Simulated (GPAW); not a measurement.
SbAs:

```
Sb As
1.0
     2.03271    1.17359    3.71659
    -2.03271    1.17359    3.71659
     0.00000   -2.34718    3.71659
Sb As
1 1
Direct
  0.77090 0.77090 0.77090
  0.22910 0.22910 0.22910
```

The cell is a database's computed one.

* Program: GPAW 26.7.0
* Task: relaxation of cell and atoms
* Functional: RPBE
* Potentials or basis: the program's PAW data sets (release 1.2.1) made for this functional
* Cutoff: 600 eV
* Basis: pw
* k mesh: 8 × 8 × 8
* Occupations: fermi-dirac, width 0.05 eV
* Spin: no spin polarisation

At the start: pressure 2.5 GPa; volume 26.60 Å³/atom.

**Question.** How do energy, volume and symmetry change on relaxing?

**Answer.** Over 6 steps the energy falls by 8.5 meV/atom and the volume is 27.78 Å³/atom (+4.4 %); space group R3m (No. 160, to 0.05 Å).

Step by step:
```tsv
step	energy change (eV)	largest force (eV/Å)	pressure (GPa)	volume (Å³)
1	0.0000	0.1965	2.48	53.20
2	-0.0073	0.1071	1.80	53.67
3	-0.0155	0.0887	0.24	54.91
4	-0.0159	0.0908	0.13	55.05
5	-0.0168	0.0584	-0.10	55.46
6	-0.0170	0.0226	-0.08	55.56
```

Final structure:
```yaml
crystal:
  lattice:
    - [2.06521, 1.19235, 3.76032]
    - [-2.06521, 1.19235, 3.76032]
    - [0.00000, -2.38469, 3.76032]
  atoms:
    - { symbol: Sb, position: [0.77110, 0.77110, 0.77110] }
    - { symbol: As, position: [0.22890, 0.22890, 0.22890] }
```

Caveat: the real-space grid changes only in steps as the cell moves.

Timing: the RPBE cell relaxation behind this (2 atoms in its input) took 3.5 min of wall time on one thread of Arm Neoverse V2. The host was shared with other jobs, which can slow a run.
